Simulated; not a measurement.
# Co on an Al site in Al2O3 (Corundum), part 2 of 3

A defect calculation: Co on an Al site in Al2O3 (Corundum), supercell of 60 sites.

DFT PBE, scalar-relativistic, plane waves, PAW.

## Step 5: The log goes on: Co on a Al site (c) with H bound to a neighbouring O, charge +0, atoms relaxed at the host's cell

The log, continued:

```text
  k-point 1 ↑: bands = ["-86.4761", "-50.2761", "-50.0921", "-48.9453", "-12.2379", "-11.1869", "-10.6836", "-10.5757", "-10.4267", "-10.3272", "-10.2328", "-10.0939", "-9.9500", "-9.8439", "-9.7637", "-9.6969", "-9.4970", "-9.4530", "-9.3506", "-9.3046", "-9.2765", "-9.2390", "-9.1833", "-9.1323", "-9.1108", "-9.0402", "-9.0221", "-8.9840", "-8.9487", "-8.8988", "-8.8493", "-8.8231", "-8.7661", "-8.7517", "-8.7355", "-8.7198", "-8.6841", "-8.6513", "-8.6324", "-8.5935", "0.2711", "1.0012", "1.2548", "1.3581", "1.4668", "1.5436", "1.6413", "1.7543", "1.8279", "1.8742", "1.9309", "1.9688", "2.0021", "2.0654", "2.2031", "2.2952", "2.4368", "2.4753", "2.5931", "2.6804", "2.7240", "2.7471", "2.7815", "2.9070", "2.9403", "3.1285", "3.2374", "3.3195", "3.3953", "3.4313", "3.5037", "3.5474", "3.5831", "3.7188", "3.7503", "3.8282", "3.8853", "3.9963", "4.1030", "4.2026", "4.2658", "4.3453", "4.3768", "4.4540", "4.5526", "4.6340", "4.7694", "4.8078", "4.8907", "4.9367", "4.9825", "5.0765", "5.1191", "5.1633", "5.2618", "5.3006", "5.3564", "5.3670", "5.4011", "5.4535", "5.5015", "5.5876", "5.6407", "5.7085", "5.7442", "5.7866", "5.8211", "5.8470", "5.8975", "5.9344", "5.9855", "6.0470", "6.0631", "6.0997", "6.1336", "6.1628", "6.1865", "6.2099", "6.2520", "6.2872", "6.3135", "6.3678", "6.4265", "6.4576", "6.5199", "6.5518", "6.5724", "6.6362", "6.6974", "6.7507", "6.7930", "6.8128", "6.8466", "6.8812", "6.9053", "6.9471", "6.9673", "6.9990", "7.0372", "7.0941", "7.1214", "7.1847", "7.2244", "7.2505", "7.2872", "7.3251", "7.4289", "7.4962", "7.6498", "8.5291", "8.6359", "9.4542", "9.5680", "14.0805", "15.4138", "15.9621", "16.2071", "16.3514", "16.6178", "16.7150", "16.8038", "16.9373", "17.0002", "17.1318", "17.2015", "17.2408", "17.3137", "17.3461", "17.3804", "17.4464", "17.5150", "17.5686", "17.6380", "17.7785", "17.8120", "17.9478", "18.0779", "18.1772", "18.2757", "18.3603", "18.3896", "18.4788", "18.5962", "18.6926", "18.7701", "18.8219", "18.8711", "18.9652", "19.0833", "19.1264", "19.2904", "19.4204", "19.4948", "19.5981", "19.6398", "19.6568", "19.7904", "19.8404", "19.8973", "20.0236", "20.0855", "20.1715", "20.2324", "20.3091", "20.3416", "20.3770", "20.4798", "20.5249", "20.5998", "20.6482", "20.7111", "20.7768", "20.8179", "20.8919"]
  k-point 2 ↑: bands = ["-86.4761", "-50.2761", "-50.0921", "-48.9453", "-12.2381", "-11.1804", "-10.7140", "-10.5657", "-10.4158", "-10.3242", "-10.2344", "-10.0783", "-9.9698", "-9.8390", "-9.7539", "-9.6695", "-9.5173", "-9.4672", "-9.3765", "-9.3133", "-9.2893", "-9.2182", "-9.1753", "-9.1284", "-9.0708", "-9.0641", "-9.0190", "-9.0023", "-8.9499", "-8.8911", "-8.8414", "-8.8223", "-8.7739", "-8.7469", "-8.7299", "-8.7080", "-8.6893", "-8.6658", "-8.6364", "-8.5872", "0.2665", "0.9948", "1.3149", "1.3434", "1.4539", "1.5108", "1.6248", "1.7488", "1.8723", "1.9100", "1.9240", "1.9756", "2.0103", "2.0301", "2.2145", "2.2714", "2.3157", "2.5320", "2.6022", "2.6885", "2.7034", "2.7587", "2.8116", "2.8975", "3.0252", "3.0791", "3.2090", "3.3755", "3.4088", "3.4479", "3.4969", "3.5416", "3.5858", "3.6719", "3.7593", "3.8054", "3.8931", "3.9548", "4.1096", "4.2304", "4.2783", "4.3715", "4.4381", "4.4718", "4.5091", "4.6641", "4.7667", "4.7734", "4.8672", "4.9417", "4.9795", "5.0534", "5.1079", "5.1836", "5.2243", "5.2727", "5.3081", "5.3785", "5.4146", "5.4874", "5.5334", "5.5914", "5.6223", "5.6802", "5.7203", "5.7600", "5.8190", "5.8566", "5.9227", "5.9663", "5.9959", "6.0315", "6.0649", "6.1089", "6.1266", "6.1819", "6.2004", "6.2313", "6.2618", "6.2782", "6.3070", "6.3448", "6.4209", "6.4547", "6.4791", "6.5415", "6.5595", "6.6434", "6.6966", "6.7424", "6.7767", "6.8075", "6.8604", "6.8748", "6.9289", "6.9503", "6.9689", "7.0376", "7.0591", "7.0943", "7.1103", "7.1548", "7.2120", "7.2505", "7.3218", "7.3470", "7.4448", "7.4954", "7.6501", "8.5274", "8.6366", "9.4470", "9.5574", "14.0880", "15.3979", "15.9481", "16.2389", "16.3637", "16.5938", "16.7146", "16.7706", "16.8647", "17.0543", "17.1411", "17.1664", "17.2335", "17.2967", "17.3607", "17.4375", "17.4686", "17.5554", "17.5934", "17.6475", "17.7524", "17.7962", "18.0098", "18.0693", "18.1338", "18.2529", "18.3256", "18.4208", "18.5066", "18.6292", "18.7078", "18.7555", "18.8091", "18.9049", "18.9575", "19.0257", "19.1122", "19.2034", "19.4079", "19.4764", "19.5588", "19.6318", "19.7069", "19.7811", "19.8742", "19.9411", "20.0156", "20.1332", "20.2108", "20.2492", "20.3014", "20.3753", "20.4040", "20.4209", "20.5387", "20.5760", "20.6563", "20.7274", "20.7736", "20.8212", "20.8741"]
  k-point 3 ↓: bands = ["-83.3802", "-46.9186", "-46.8330", "-46.5110", "-12.1830", "-11.1022", "-10.7259", "-10.6357", "-10.4875", "-10.3979", "-10.2076", "-10.0452", "-9.9699", "-9.8175", "-9.5771", "-9.5296", "-9.4710", "-9.3782", "-9.3177", "-9.2838", "-9.2270", "-9.2115", "-9.1757", "-9.1466", "-9.1176", "-9.0674", "-9.0114", "-8.9913", "-8.9502", "-8.9036", "-8.8522", "-8.8276", "-8.7960", "-8.7804", "-8.7415", "-8.7218", "-8.6373", "-8.6069", "-8.5755", "-8.5261", "0.3289", "1.3306", "1.3793", "1.4661", "1.5012", "1.5598", "1.5861", "1.6344", "1.6481", "1.7869", "1.8454", "1.9461", "2.0082", "2.1774", "2.2162", "2.2607", "2.3831", "2.4892", "2.5511", "2.6498", "2.7237", "2.7579", "2.9398", "3.0200", "3.0506", "3.1173", "3.2012", "3.2539", "3.3327", "3.5610", "3.6205", "3.6495", "3.7073", "3.7887", "3.8553", "3.8717", "3.9445", "4.0989", "4.2480", "4.2770", "4.3182", "4.3950", "4.4540", "4.4809", "4.5035", "4.5923", "4.7451", "4.8420", "4.9355", "4.9644", "5.0127", "5.0550", "5.0960", "5.1877", "5.2517", "5.3129", "5.3815", "5.4179", "5.4616", "5.5272", "5.6182", "5.6555", "5.6777", "5.7564", "5.8668", "5.8895", "5.9164", "5.9505", "5.9855", "6.0012", "6.0550", "6.0768", "6.1096", "6.1490", "6.1868", "6.2411", "6.2568", "6.2729", "6.3062", "6.3271", "6.3576", "6.3891", "6.4259", "6.4994", "6.5618", "6.5982", "6.6381", "6.6733", "6.7116", "6.7666", "6.8227", "6.8449", "6.8937", "6.9215", "6.9477", "6.9905", "7.0474", "7.0813", "7.0982", "7.1338", "7.1790", "7.2058", "7.2470", "7.2914", "7.3253", "7.3637", "7.3932", "7.5124", "9.8049", "9.9172", "10.5223", "12.0256", "12.3506", "14.3444", "15.5013", "15.9780", "16.0607", "16.3512", "16.5092", "16.7051", "16.8051", "16.8583", "16.9218", "17.0280", "17.1416", "17.2180", "17.3363", "17.4720", "17.6500", "17.6719", "17.6968", "17.7482", "17.7929", "17.8667", "17.9693", "18.0942", "18.1233", "18.1925", "18.2623", "18.3320", "18.3954", "18.4519", "18.5075", "18.5585", "18.6061", "18.6540", "18.6858", "18.7772", "18.9650", "19.1729", "19.2470", "19.3435", "19.4397", "19.5122", "19.5526", "19.8069", "19.9250", "19.9659", "20.0542", "20.1873", "20.2288", "20.2883", "20.3242", "20.3723", "20.4178", "20.4876", "20.5090", "20.5480", "20.6184", "20.6474", "20.7464", "20.7711", "20.8481", "20.8695"]
--- Relaxed structure (14 steps of the walk, 14 accepted, 0 SCFs on fresh bases) ---
  F+E_penalty+E_count = -38015.61017343 eV   max|allowed force component| = 3.397e-3 eV/Å
  atoms:
    - { symbol: Co, position: [0.684680694572813, 0.680141192894619, 0.35459595924617543] }
    - { symbol: Al, position: [0.17401204405802057, 0.5259459289919852, 0.5265344246425214] }
    - { symbol: Al, position: [0.6755822551224675, 0.026029892338081367, 0.0265772070549338] }
    - { symbol: Al, position: [0.1746891326831676, 0.8604374046778342, 0.19454615241311263] }
    - { symbol: Al, position: [0.6751742749095733, 0.3636864990261034, 0.6970853027698424] }
    - { symbol: Al, position: [0.17551826166452353, 0.19405954208752363, 0.8600539897646867] }
    - { symbol: Al, position: [0.5744851373648944, 0.38761037447776925, 0.05450108356381772] }
    - { symbol: Al, position: [0.07161329551849374, 0.2190189348195248, 0.21885590268683366] }
    - { symbol: Al, position: [0.5715053384425136, 0.7195572329616052, 0.7203504209889283] }
    - { symbol: Al, position: [0.07372973974036798, 0.5544245576821537, 0.8880402347373771] }
    - { symbol: Al, position: [0.575463257043144, 0.06919655468847752, 0.3864052132694459] }
    - { symbol: Al, position: [0.07043349503686516, 0.8866317288254555, 0.5532962788416056] }
    - { symbol: Al, position: [0.8243331278374209, 0.1385212146061789, 0.8046853358701347] }
    - { symbol: Al, position: [0.3223461542900776, 0.9699531536309405, 0.9711080174553499] }
    - { symbol: Al, position: [0.8233253688383637, 0.47031123762146476, 0.4701433837572807] }
    - { symbol: Al, position: [0.32278707065354173, 0.3064606390703829, 0.6381069182876352] }
    - { symbol: Al, position: [0.8227965029423807, 0.8029137509451262, 0.1379389836495002] }
    - { symbol: Al, position: [0.3198085845130255, 0.6301242873639905, 0.30285509959576595] }
    - { symbol: Al, position: [0.926039386227963, 0.44082451293586156, 0.10752835568662975] }
    - { symbol: Al, position: [0.42118880151681093, 0.27658356726394673, 0.273978063198167] }
    - { symbol: Al, position: [0.9235377892731562, 0.7758901867176013, 0.7781216808589495] }
    - { symbol: Al, position: [0.42593977240782455, 0.609882124688096, 0.9432162435309134] }
    - { symbol: Al, position: [0.9278486384277794, 0.11026700233364214, 0.4432794272236261] }
    - { symbol: Al, position: [0.41566826047465244, 0.9508219227964936, 0.6148132510812141] }
    - { symbol: O, position: [0.6218210129034966, 0.9734637348818732, 0.7636473683364474] }
    - { symbol: O, position: [0.12424126735581784, 0.8078485199583413, 0.9383441938271694] }
    - { symbol: O, position: [0.6223584599815476, 0.31120432463837466, 0.4374816149932056] }
    - { symbol: O, position: [0.12601919613749737, 0.1446817540610462, 0.6068671652472607] }
    - { symbol: O, position: [0.6255205768729805, 0.6361215119391688, 0.09185432761842255] }
    - { symbol: O, position: [0.12255003562470562, 0.47325989697252346, 0.270467987840051] }
    - { symbol: O, position: [0.9690042215837853, 0.9876510611699563, 0.7551648674651892] }
    - { symbol: O, position: [0.47012756676206824, 0.8225172445731025, 0.9226111704570797] }
    - { symbol: O, position: [0.9717131670877915, 0.3220235019912191, 0.4256829786464814] }
    - { symbol: O, position: [0.4701504888642358, 0.1605509630775397, 0.5931325894692367] }
    - { symbol: O, position: [0.9729157083132102, 0.6552824953419782, 0.09195533095610786] }
    - { symbol: O, position: [0.4617859278257025, 0.48162010100303726, 0.24973423835355396] }
    - { symbol: O, position: [0.7765589122028667, 0.1550059154793556, 0.5898215791670977] }
    - { symbol: O, position: [0.2733952566229943, 0.9889472869910141, 0.759312214687758] }
    - { symbol: O, position: [0.7803420925802599, 0.46772771334978963, 0.24911314975358484] }
    - { symbol: O, position: [0.27644568661277, 0.3235777472231342, 0.42464340922774263] }
    - { symbol: O, position: [0.7768640349033333, 0.8244179034826165, 0.9269264722807713] }
    - { symbol: O, position: [0.282007060524117, 0.6594975764628259, 0.09656142836867138] }
    - { symbol: O, position: [0.8845093317739493, 0.8629686244397696, 0.38960834186072235] }
    - { symbol: O, position: [0.37390995816209605, 0.6889211789248664, 0.5560443103987567] }
    - { symbol: O, position: [0.8746346150532871, 0.18300278156227034, 0.05371540645462973] }
    - { symbol: O, position: [0.37364507636909583, 0.022661857021449017, 0.22603921548034533] }
    - { symbol: O, position: [0.8758107437518184, 0.5190722082821353, 0.7274571245484898] }
    - { symbol: O, position: [0.37386177365520423, 0.3543802694760629, 0.8917895894621641] }
    - { symbol: O, position: [0.5271835173437465, 0.8613996447296165, 0.4156783086281607] }
    - { symbol: O, position: [0.026544641224615723, 0.6738230794646725, 0.5713694144936463] }
    - { symbol: O, position: [0.5250337798391881, 0.1710490398261069, 0.06869256946467833] }
    - { symbol: O, position: [0.028915519703568666, 0.009149917478314964, 0.237278486684378] }
    - { symbol: O, position: [0.5251505014766772, 0.5078665131274476, 0.7374904991124702] }
    - { symbol: O, position: [0.028836143892327665, 0.3418676462441409, 0.906566788782239] }
    - { symbol: O, position: [0.7230070212538025, 0.669514446620189, 0.5830569105788042] }
    - { symbol: O, position: [0.22147383234374146, 0.5098799879610112, 0.7405757159715787] }
    - { symbol: O, position: [0.7202473887779217, 0.009656114476079058, 0.23918111189823096] }
    - { symbol: O, position: [0.22238295018206258, 0.841972510376297, 0.4072769700780476] }
    - { symbol: O, position: [0.7216894555385349, 0.33864810952221297, 0.9038265687920679] }
    - { symbol: O, position: [0.21884457078800978, 0.17219341296885332, 0.07079870931234819] }
    - { symbol: H, position: [0.6306709017513342, 0.8865620406567514, 0.5096218926279652] }
--- Löwdin populations: 61 sites ---
  site symbol       q [e]    m [muB]
     0     Co     15.7859     2.4957
     1     Al      1.7169    -0.0001
     2     Al      1.7147     0.0000
     3     Al      1.7176    -0.0001
     4     Al      1.7099    -0.0000
     5     Al      1.7130     0.0001
     6     Al      1.7530    -0.0025
     7     Al      1.7135     0.0001
     8     Al      1.7295     0.0008
     9     Al      1.7153     0.0001
    10     Al      1.7155     0.0001
    11     Al      1.7264     0.0004
    12     Al      1.7369    -0.0001
    13     Al      1.7141     0.0001
    14     Al      1.7422    -0.0019
    15     Al      1.7179     0.0002
    16     Al      1.7397    -0.0010
    17     Al      1.7224    -0.0008
    18     Al      1.7170     0.0010
    19     Al      1.7182     0.0017
    20     Al      1.7183     0.0015
    21     Al      1.7206     0.0017
    22     Al      1.7203     0.0003
    23     Al      1.7102     0.0005
    24      O      6.7933     0.0000
    25      O      6.7935     0.0001
    26      O      6.7958     0.0003
    27      O      6.7971     0.0027
    28      O      6.8222     0.0779
    29      O      6.7997     0.0009
    30      O      6.7939     0.0003
    31      O      6.7946     0.0003
    32      O      6.7960     0.0004
    33      O      6.7979     0.0019
    34      O      6.7943     0.0000
    35      O      6.8210     0.0798
    36      O      6.7979     0.0001
    37      O      6.7984     0.0000
    38      O      6.8160     0.0905
    39      O      6.7943     0.0008
    40      O      6.7969     0.0030
    41      O      6.7942     0.0001
    42      O      6.8299     0.0897
    43      O      6.7942     0.0000
    44      O      6.7951     0.0032
    45      O      6.7951     0.0002
    46      O      6.7946     0.0022
    47      O      6.7959     0.0016
    48      O      6.6721     0.0400
    49      O      6.7948     0.0001
    50      O      6.7938     0.0005
    51      O      6.7959     0.0031
    52      O      6.7972     0.0040
    53      O      6.7947     0.0001
    54      O      6.8255     0.0957
    55      O      6.7936     0.0002
    56      O      6.7988     0.0005
    57      O      6.7960     0.0018
    58      O      6.7961     0.0001
    59      O      6.7953     0.0027
    60      H      0.6432    -0.0064
  spilling = 0.007631 (of n_electrons = 303.000000)
```

Wall time 20 min (8 threads of AMD EPYC (Zen 3), shared host); peak memory 4.3 GiB.

The steps of the relaxation:

```tsv
step	energy from step 1 (eV/cell)	largest force component (eV/Å)
1	0.0000	4.6456
2	-1.0877	2.3145
3	-1.8020	0.6671
4	-1.8980	0.9831
5	-1.9775	0.5527
6	-2.1189	0.6489
7	-2.2353	1.1526
8	-2.4408	0.9444
9	-2.5320	0.8072
10	-2.5661	0.2941
11	-2.5782	0.1735
12	-2.5818	0.1442
13	-2.5842	0.0361
14	-2.5845	0.0034
```

Step 1 is the start.

Largest move: H61, 0.98 Å.

The cell's moment is 3.00 μB; within the atoms' spheres the largest parts sit on Co1 (2.35).

The maps below use the cell's axes, with the origin moved to put the defect at the centre.

Density in a lattice plane of the grid's cell (edges 8.33 and 8.55 Å, at 0.483 of the third edge), which holds Co and O.

Values in e/Å³, 12 rows by 12 columns:
```
 0.09  0.12  0.10  0.16  0.23  0.19  0.14  0.13  0.25  0.29  0.15  0.11
 0.08  0.08  0.12  0.18  0.08  0.12  0.40  0.43  0.23  0.21  0.30  0.17
 0.15  0.37  2.21  1.18  0.19  0.45  4.61  3.69  0.30  0.78  5.02  1.29
 0.13  0.88  6.22  1.57  0.12  0.34  3.00  1.39  0.16  1.06  4.93  0.79
 0.09  0.29  0.73  0.23  0.08  0.26  1.02  0.37  0.09  0.16  0.24  0.10
 0.17  0.14  0.08  0.15  0.19  3.19 42.65  1.54  0.10  0.05  0.04  0.07
 0.15  0.12  0.09  0.13  0.13  0.94  2.74  0.31  0.08  0.05  0.05  0.08
 0.18  0.91  0.57  0.09  0.12  0.72  0.71  0.15  0.10  0.46  0.63  0.14
 0.76  6.74  1.86  0.16  0.44  5.04  2.67  0.25  0.38  4.88  4.19  0.31
 0.54  1.74  0.58  0.12  0.39  1.16  0.51  0.13  0.29  1.64  0.94  0.22
 0.18  0.14  0.14  0.13  0.15  0.11  0.09  0.09  0.08  0.13  0.20  0.28
 0.15  0.14  0.18  0.28  0.20  0.14  0.14  0.14  0.12  0.18  0.26  0.37
```
Columns run along the first of these edges and rows up along the second, over one cell in 12 and 12 even steps from the bottom left corner. Atoms in the plane (fractional): Co at (0.49, 0.49), O at (0.78, 0.23), O at (0.09, 0.24), O at (0.84, 0.71), O at (0.53, 0.72).

ELF in the same plane.

Ten even steps from ' ' (0.01) to '@' (0.96):
```
  ....    ........::..........  ::==--....::::  
  ....        ........        ..--++--..        
            ..        ..----::::........::::..  
    ..--++++++--    ::##%%####**::..--**####**--
..::**%%%%%%%%##::..**%%##++####::::**%%**##%%**
..--%%%%==**%%##....**%%**++##**..--##**::**%%++
  --##%%**%%%%==    ==##%%%%**--  --##%%%%%%**::
  ..==##%%%%++..    ..........    ..==****==..  
    ..--++--..    ..::--++==..        ....      
....            ....==%%@@##::..                
....        ....  ..--##%%++::..                
      ....          ..........                  
  ==##%%**::      ::====--::      ..==****--    
==##%%%%%%++..  --##%%%%%%**::  ::**%%%%%%##::  
####==++%%**....##%%****%%%%--..**%%**==####::..
##%%**%%%%**..::##%%##%%%%##::..##%%##**%%**::::
==**####**::    ++**##**++::  ..==######**--..::
....::::          ......          ..::::....::..
..        ::::::..        ....          ..++**==
    ......::--::....    ..::..    ......::++++--
```
Columns run along the first of these edges and rows up along the second, over one cell in 24 and 20 even steps from the bottom left corner. Atoms in the plane (fractional): Co at (0.49, 0.49), O at (0.78, 0.23), O at (0.09, 0.24), O at (0.84, 0.71), O at (0.53, 0.72).

Both are smooth fields of the valence electrons: close to the nuclei they are not physical.

Spin density (up less down) in a lattice plane of the grid's cell (edges 8.33 and 8.55 Å, at 0.483 of the third edge), which holds Co and O.

Values in e/Å³, 12 rows by 12 columns:
```
0.00 0.00 0.00 0.00 0.00 0.00 0.00 0.00 0.00 0.00 0.00 0.00
0.00 0.00 0.00 0.00 0.00 0.00 0.01 0.01 0.00 0.00 0.00 0.00
0.00 0.00 0.00 0.00 0.00 0.00 0.04 0.04 0.00 0.00 0.00 0.00
0.00 0.00 0.00 0.00 0.00 0.00 0.07 0.02 0.00 0.00 0.00 0.00
0.00 0.00 0.00 0.00 0.00 0.02 0.27 0.05 0.00 0.00 0.00 0.00
0.00 0.00 0.00 0.00 0.00 0.28 7.89 0.20 0.00 0.00 0.00 0.00
0.00 0.00 0.00 0.00 0.01 0.26 0.65 0.00 0.00 0.00 0.00 0.00
0.00 0.00 0.00 0.00 0.00 0.00 0.00 0.00 0.00 0.00 0.00 0.00
0.00 0.00 0.00 0.00 0.00 0.06 0.02 0.00 0.00 0.00 0.00 0.00
0.00 0.00 0.00 0.00 0.00 0.02 0.01 0.00 0.00 0.00 0.00 0.00
0.00 0.00 0.00 0.00 0.00 0.00 0.00 0.00 0.00 0.00 0.00 0.00
0.00 0.00 0.00 0.00 0.00 0.00 0.00 0.00 0.00 0.00 0.00 0.00
```
Columns run along the first of these edges and rows up along the second, over one cell in 12 and 12 even steps from the bottom left corner. Atoms in the plane (fractional): Co at (0.49, 0.49), O at (0.78, 0.23), O at (0.09, 0.24), O at (0.84, 0.71), O at (0.53, 0.72).

The highest ELF values outside the cores: 0.96 at H; 0.89 on the O–Al line, 0.7 Å from O; 0.87 beside O, off the lines to its neighbours, 0.6 Å from O.

[end of part 2 of 3]
